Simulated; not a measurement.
# BGeH₃+ (doublet): correlated methods under varied settings

What do other methods and options give for BGeH₃+ (doublet) at this geometry, and how long do they take?

Computed with an electronic-structure code, Gaussian basis. Level: the settings change from run to run.

25 further runs of the same task are left out: 2 for a known fault of the program, 7 that didn't finish, 16 set aside as unsound or not needed.

### Step 1. The system

The geometry is a PBE0/def2-TZVP stationary point (not a proven minimum) of the parent state, kept for this charge and spin. No spin-orbit coupling is included. The filled d shell of Ge may be among the frozen orbitals whatever the setting's name suggests; the logs give the count.

5 atoms, charge 1, spin multiplicity 2.

Atoms are counted from 1 here; the program's logs count them from 0.

Bond lengths: Ge1–B2 1.947 Å, Ge1–H3 1.543 Å, Ge1–H4 1.534 Å, B2–H5 1.189 Å. Angles: B2–Ge1–H3 128.4°, B2–Ge1–H4 122.3°, H3–Ge1–H4 109.4°, Ge1–B2–H5 134.1°.

Coordinates:

| atom | x (Å) | y (Å) | z (Å) |
| --- | --- | --- | --- |
| Ge1 | 0.00000 | 0.01529 | 0.25476 |
| B2 | 0.00000 | -0.16942 | -1.68361 |
| H3 | 0.00000 | 1.31035 | 1.09373 |
| H4 | 0.00000 | -1.19830 | 1.19259 |
| H5 | 0.00000 | 0.60285 | -2.58779 |

### Step 2. HF/6-31G

in.yaml reads:

```yaml
crystal:
  periodic: [false, false, false]
  atoms:
    - {symbol: Ge, position_ang: [0.000000, 0.015295, 0.254755]}
    - {symbol: B, position_ang: [0.000000, -0.169422, -1.683611]}
    - {symbol: H, position_ang: [0.000000, 1.310352, 1.093730]}
    - {symbol: H, position_ang: [0.000000, -1.198297, 1.192594]}
    - {symbol: H, position_ang: [0.000000, 0.602851, -2.587791]}
basis:
  gaussian: {orbitals: 6-31G}
total_charge: 1
magnetization: {spin_polarized: true, initial_magnetization: 1}
hamiltonian: {xc: hf}
output: {forces: true, orbitals: {seedname: orbitals}}
```

Launch:

```
$ dft run in.yaml --threads 1 --pin off --events-out ev --progress --plain --max-ram 2393MiB
```

Output:

```text
Functional definition: HF
  name "HF"
  cite "Fock, Z. Phys. 61, 126 (1930) doi:10.1007/BF01340294"
  parent pbe
  exchange = exact_x
  correlation = 0
472 factors; integrals over basis functions are off by at most 4.4e-4 eV
mean field evaluation 1: about -57171.6589 eV, gradient 7.8e0 eV
mean field evaluation 2: about -57171.6612 eV, gradient 7.8e0 eV
mean field evaluation 4: about -57172.4087 eV, gradient 1.2e0 eV
mean field evaluation 8: about -57172.4450 eV, gradient 2.2e-1 eV
mean field evaluation 16: about -57172.3069 eV, gradient 6.7e-1 eV
mean field evaluation 32: about -57172.1996 eV, gradient 1.2e0 eV
mean field evaluation 64: about -57172.4485 eV, gradient 4.6e-3 eV
mean field -57172.44854269 eV, -2101.0487310664 hartree, gradient 2.2e-5 eV, S^2 0.758507; 4 other end points of the search recorded, 0 dependent functions left out
the calculation of the forces begins
reference -57172.44854269 eV, -2101.0487310664 hartree; 20, 19 occupied and 24, 25 virtual orbitals, 472 factors
Total energy: -57172.44854269 eV, -2101.0487310664 hartree
Atom 0 at     0.000000     0.015295     0.254755 Å, force    -0.000000    -1.221918     1.583323 eV/Å
Atom 1 at     0.000000    -0.169422    -1.683611 Å, force     0.000000     2.592949     0.084887 eV/Å
Atom 2 at     0.000000     1.310352     1.093730 Å, force    -0.000000    -0.060448    -0.854445 eV/Å
Atom 3 at     0.000000    -1.198297     1.192594 Å, force     0.000000     0.095955    -0.339622 eV/Å
Atom 4 at     0.000000     0.602851    -2.587791 Å, force    -0.000000    -1.406539    -0.474143 eV/Å
Dipole moment:     0.000000    -0.091360    -0.493962 e Å
```

It took 1.1 s on 1 thread of Arm Neoverse V2, shared host.

From the report: ⟨S²⟩ of the determinant 0.759 (pure doublet: 0.75).

### Step 3. CCSD(T) on ROHF/6-31G*

Changes to in.yaml since step 2:

```diff
@@ -9,6 +9,6 @@
 basis:
-  gaussian: {orbitals: 6-31G}
+  gaussian: {orbitals: "6-31G*"}
 total_charge: 1
-magnetization: {spin_polarized: true, initial_magnetization: 1}
-hamiltonian: {xc: hf}
-output: {forces: true, orbitals: {seedname: orbitals}}
+magnetization: {spin_polarized: false, initial_magnetization: 1}
+correlation: {method: ccsd_t, electrons: outside_noble_gas, diis_vectors: 4}
+output: {forces: true}
```

The command is unchanged.

Output (excerpt; [...] marks lines left out):

```text
Functional definition: HF
  name "HF"
  cite "Fock, Z. Phys. 61, 126 (1930) doi:10.1007/BF01340294"
  parent pbe
[...]
545 factors; integrals over basis functions are off by at most 5.7e-4 eV
[...]
mean field -57174.26623508 eV, -2101.1155300296 hartree, gradient 1.7e-6 eV, S^2 0.750000; 6 other end points of the search recorded, 0 dependent functions left out
[...]
determinant -57174.26623508 eV, -2101.1155300296 hartree, with singles and doubles -57178.41328190 eV, -2101.2679311893 hartree
determinant -57174.02831584 eV, -2101.1067866588 hartree, with singles and doubles -57177.86739060 eV, -2101.2478700541 hartree
determinant -57174.26623508 eV, -2101.1155300296 hartree, with singles and doubles -57178.41564651 eV, -2101.2680180869 hartree
determinant -57174.02831584 eV, -2101.1067866588 hartree, with singles and doubles -57177.87368333 eV, -2101.2481013075 hartree
[...]
reference -57174.26623508 eV, -2101.1155300296 hartree; 5, 4 occupied and 36, 37 virtual orbitals, 545 factors
second order -3.22365334 eV of doubles, -0.03248823 eV of singles
cycle   1  -4.14941120 eV  change    2.3e-7 eV  update   4.4e-6
[...]
cycle   5  -4.14941055 eV  change    3.6e-9 eV  update   2.1e-7
perturbative correction -0.12167323 eV, -0.0044714087 hartree
[...]
Total energy: -57178.53731886 eV, -2101.2724894635 hartree
Atom 0 at     0.000000     0.015295     0.254755 Å, force    -0.000000    -1.280936     1.118950 eV/Å
Atom 1 at     0.000000    -0.169422    -1.683611 Å, force     0.000000     2.166401     0.254504 eV/Å
Atom 2 at     0.000000     1.310352     1.093730 Å, force     0.000000     0.395006    -0.521592 eV/Å
Atom 3 at     0.000000    -1.198297     1.192594 Å, force    -0.000000    -0.249144    -0.029469 eV/Å
Atom 4 at     0.000000     0.602851    -2.587791 Å, force    -0.000000    -1.031327    -0.822392 eV/Å
Dipole moment:    -0.000000    -0.063410    -0.502078 e Å
```

Run time: 7.5 s. Hardware: 1 thread of Arm Neoverse V2, shared host.

From the report: correlation -4.2711 eV; T1 0.023; largest double amplitude 0.04.

### Step 4. CCSDT on UHF/cc-pVDZ

Changes to in.yaml since step 3:

```diff
@@ -9,6 +9,5 @@
 basis:
-  gaussian: {orbitals: "6-31G*"}
+  gaussian: {orbitals: cc-pVDZ}
 total_charge: 1
-magnetization: {spin_polarized: false, initial_magnetization: 1}
-correlation: {method: ccsd_t, electrons: outside_noble_gas, diis_vectors: 4}
-output: {forces: true}
+magnetization: {spin_polarized: true, initial_magnetization: 1}
+correlation: {method: ccsdt, electrons: outside_noble_gas}
```

Launched as before.

Output (excerpt; [...] marks lines left out):

```text
Functional definition: HF
  name "HF"
  cite "Fock, Z. Phys. 61, 126 (1930) doi:10.1007/BF01340294"
  parent pbe
[...]
1080 factors; integrals over basis functions are off by at most 2.3e-7 eV
[...]
mean field -57181.42585665 eV, -2101.3786412693 hartree, gradient 2.2e-6 eV, S^2 0.758767; 6 other end points of the search recorded, 0 dependent functions left out
determinant -57181.42585665 eV, -2101.3786412693 hartree, with singles and doubles -57186.03777425 eV, -2101.5481261151 hartree
determinant -57181.16108057 eV, -2101.3689109278 hartree, with singles and doubles -57185.52150207 eV, -2101.5291534623 hartree
determinant -57181.42585665 eV, -2101.3786412693 hartree, with singles and doubles -57186.03794015 eV, -2101.5481322119 hartree
determinant -57181.16108057 eV, -2101.3689109278 hartree, with singles and doubles -57185.52156776 eV, -2101.5291558763 hartree
15 core orbitals not correlated: weight in the atoms' cores, before any rotation towards them, 0.999 or more for the frozen orbitals, at most 0.000 for the correlated occupied ones
reference -57181.42585665 eV, -2101.3786412693 hartree; 5, 4 occupied and 36, 37 virtual orbitals, 1080 factors
second order -3.61927221 eV of doubles, -0.00000000 eV of singles
cycle   1  -4.31815118 eV  change   -7.0e-1 eV  update   7.4e-2
[...]
cycle  20  -4.76723618 eV  change   -5.8e-7 eV  update   5.1e-7
Total energy: -57186.19309283 eV, -2101.5538339676 hartree
```

It took 16 s on 1 thread of Arm Neoverse V2, shared host.

From the report: ⟨S²⟩ of the determinant 0.759 (pure doublet: 0.75); correlation -4.7672 eV; T1 0.021; largest double amplitude 0.05.

### Step 5. CCSDT(Q) on UHF/STO-3G

Changes to in.yaml since step 4:

```diff
@@ -9,5 +9,6 @@
 basis:
-  gaussian: {orbitals: cc-pVDZ}
+  gaussian: {orbitals: STO-3G, point_charges: [{charge: -1.00, position_ang: [3.435, 0.594, -0.878]}]}
 total_charge: 1
 magnetization: {spin_polarized: true, initial_magnetization: 1}
-correlation: {method: ccsdt, electrons: outside_noble_gas}
+correlation: {method: ccsdt_q, electrons: all}
+scf: {lower_state_search: off}
```

The command is unchanged.

Output:

```text
Functional definition: HF
  name "HF"
  cite "Fock, Z. Phys. 61, 126 (1930) doi:10.1007/BF01340294"
  parent pbe
  exchange = exact_x
  correlation = 0
these checks for a lower state are left out or cut short: stability, starts, cluster_reference, orbital_swaps, neighbouring_geometries, increment
358 factors; integrals over basis functions are off by at most 3.6e-8 eV
mean field evaluation 1: about -56535.5903 eV, gradient 9.3e0 eV
mean field evaluation 2: about -56535.5925 eV, gradient 9.3e0 eV
mean field evaluation 4: about -56536.6527 eV, gradient 1.2e0 eV
mean field evaluation 8: about -56536.7445 eV, gradient 5.0e-2 eV
mean field evaluation 16: about -56536.7431 eV, gradient 1.2e-2 eV
mean field -56536.86648622 eV, -2077.6915213042 hartree, gradient 2.2e-6 eV, S^2 0.754627; 0 other end points of the search recorded, 0 dependent functions left out
reference -56536.86648622 eV, -2077.6915213042 hartree; 20, 19 occupied and 6, 7 virtual orbitals, 358 factors
second order -1.43392752 eV of doubles, -0.00000000 eV of singles
cycle   1  -1.84751834 eV  change   -4.1e-1 eV  update   5.8e-2
cycle   2  -2.10359830 eV  change   -2.6e-1 eV  update   2.5e-2
cycle   3  -2.12383927 eV  change   -2.0e-2 eV  update   1.1e-2
cycle   4  -2.13342184 eV  change   -9.6e-3 eV  update   6.5e-3
cycle   5  -2.13531253 eV  change   -1.9e-3 eV  update   5.2e-3
cycle   6  -2.13547005 eV  change   -1.6e-4 eV  update   4.4e-3
cycle   7  -2.13548864 eV  change   -1.9e-5 eV  update   4.4e-3
cycle   8  -2.13476952 eV  change    7.2e-4 eV  update   4.5e-3
cycle   9  -2.13246646 eV  change    2.3e-3 eV  update   4.8e-3
cycle  10  -2.13140300 eV  change    1.1e-3 eV  update   6.2e-3
cycle  11  -2.13140158 eV  change    1.4e-6 eV  update   7.8e-3
cycle  12  -2.13143082 eV  change   -2.9e-5 eV  update   6.8e-3
cycle  13  -2.13177539 eV  change   -3.4e-4 eV  update   3.0e-3
cycle  14  -2.13157325 eV  change    2.0e-4 eV  update   1.5e-3
cycle  15  -2.13129788 eV  change    2.8e-4 eV  update   8.4e-4
cycle  16  -2.13104209 eV  change    2.6e-4 eV  update   5.6e-4
cycle  17  -2.13088444 eV  change    1.6e-4 eV  update   3.5e-4
cycle  18  -2.13083528 eV  change    4.9e-5 eV  update   1.8e-4
cycle  19  -2.13082942 eV  change    5.9e-6 eV  update   8.8e-5
cycle  20  -2.13083556 eV  change   -6.1e-6 eV  update   9.7e-5
cycle  21  -2.13084540 eV  change   -9.8e-6 eV  update   9.5e-5
cycle  22  -2.13084712 eV  change   -1.7e-6 eV  update   7.6e-5
cycle  23  -2.13084573 eV  change    1.4e-6 eV  update   4.9e-5
cycle  24  -2.13084441 eV  change    1.3e-6 eV  update   2.1e-5
cycle  25  -2.13084427 eV  change    1.4e-7 eV  update   1.9e-5
cycle  26  -2.13084493 eV  change   -6.6e-7 eV  update   1.9e-5
cycle  27  -2.13084449 eV  change    4.4e-7 eV  update   2.0e-5
cycle  28  -2.13084351 eV  change    9.8e-7 eV  update   2.1e-5
cycle  29  -2.13084351 eV  change    7.2e-9 eV  update   1.9e-5
cycle  30  -2.13084259 eV  change    9.2e-7 eV  update   1.9e-5
cycle  31  -2.13084143 eV  change    1.2e-6 eV  update   2.1e-5
cycle  32  -2.13084053 eV  change    9.0e-7 eV  update   3.5e-5
cycle  33  -2.13084240 eV  change   -1.9e-6 eV  update   4.4e-5
cycle  34  -2.13084580 eV  change   -3.4e-6 eV  update   2.2e-5
cycle  35  -2.13085108 eV  change   -5.3e-6 eV  update   2.2e-5
cycle  36  -2.13086009 eV  change   -9.0e-6 eV  update   1.5e-5
cycle  37  -2.13086105 eV  change   -9.6e-7 eV  update   1.7e-5
cycle  38  -2.13086249 eV  change   -1.4e-6 eV  update   1.3e-5
cycle  39  -2.13086488 eV  change   -2.4e-6 eV  update   1.5e-5
cycle  40  -2.13086438 eV  change    5.0e-7 eV  update   1.2e-5
cycle  41  -2.13086476 eV  change   -3.8e-7 eV  update   1.0e-5
cycle  42  -2.13086547 eV  change   -7.1e-7 eV  update   1.0e-5
cycle  43  -2.13086606 eV  change   -5.8e-7 eV  update   6.0e-6
cycle  44  -2.13086626 eV  change   -2.1e-7 eV  update   1.2e-6
perturbative correction -0.00095983 eV, -0.0000352732 hartree
Total energy: -56538.99831232 eV, -2077.7698644682 hartree
Checks for a lower state left out: stability, starts, cluster_reference, orbital_swaps, neighbouring_geometries, increment
```

Wall time 26 s (1 thread of Arm Neoverse V2, shared host); peak memory 0.81 GiB.

From the report: ⟨S²⟩ of the determinant 0.755 (pure doublet: 0.75); correlation -2.1318 eV; T1 0.012; largest double amplitude 0.06.

### Step 6. All runs side by side

Where basis and cores are those of an earlier UCCSDT(Q)/cc-pVDZ run (-57186.1985 eV), and the state is the same kind, the miss against it is given.

| level | correlated | functions | energy (eV) | from UCCSDT(Q) (meV) | time |
| --- | --- | --- | --- | --- | --- |
| HF/6-31G |  | 44 | -57172.4485 |  | 1.1 s |
| CCSD(T) on ROHF/6-31G* | outside noble gas | 56 | -57178.5373 |  | 7.5 s |
| CCSDT on UHF/cc-pVDZ | outside noble gas | 56 | -57186.1931 | 5.4 | 16 s |
| CCSDT(Q) on UHF/STO-3G (beside a point charge) | all | 26 | -56538.9983 |  | 26 s |

### Step 7. What came out

```
quantity                                                 value
    runs                                                     4
quickest                                       HF/6-31G, 1.1 s
 slowest  CCSDT(Q) on UHF/STO-3G (beside a point charge), 26 s
```

In words: Total energies in different bases, with other cores or another treatment of relativity can't be set against each other. CCSDT(Q) on UHF/STO-3G (beside a point charge) took 22 times as long as HF/6-31G; the jobs differ in more than the method.
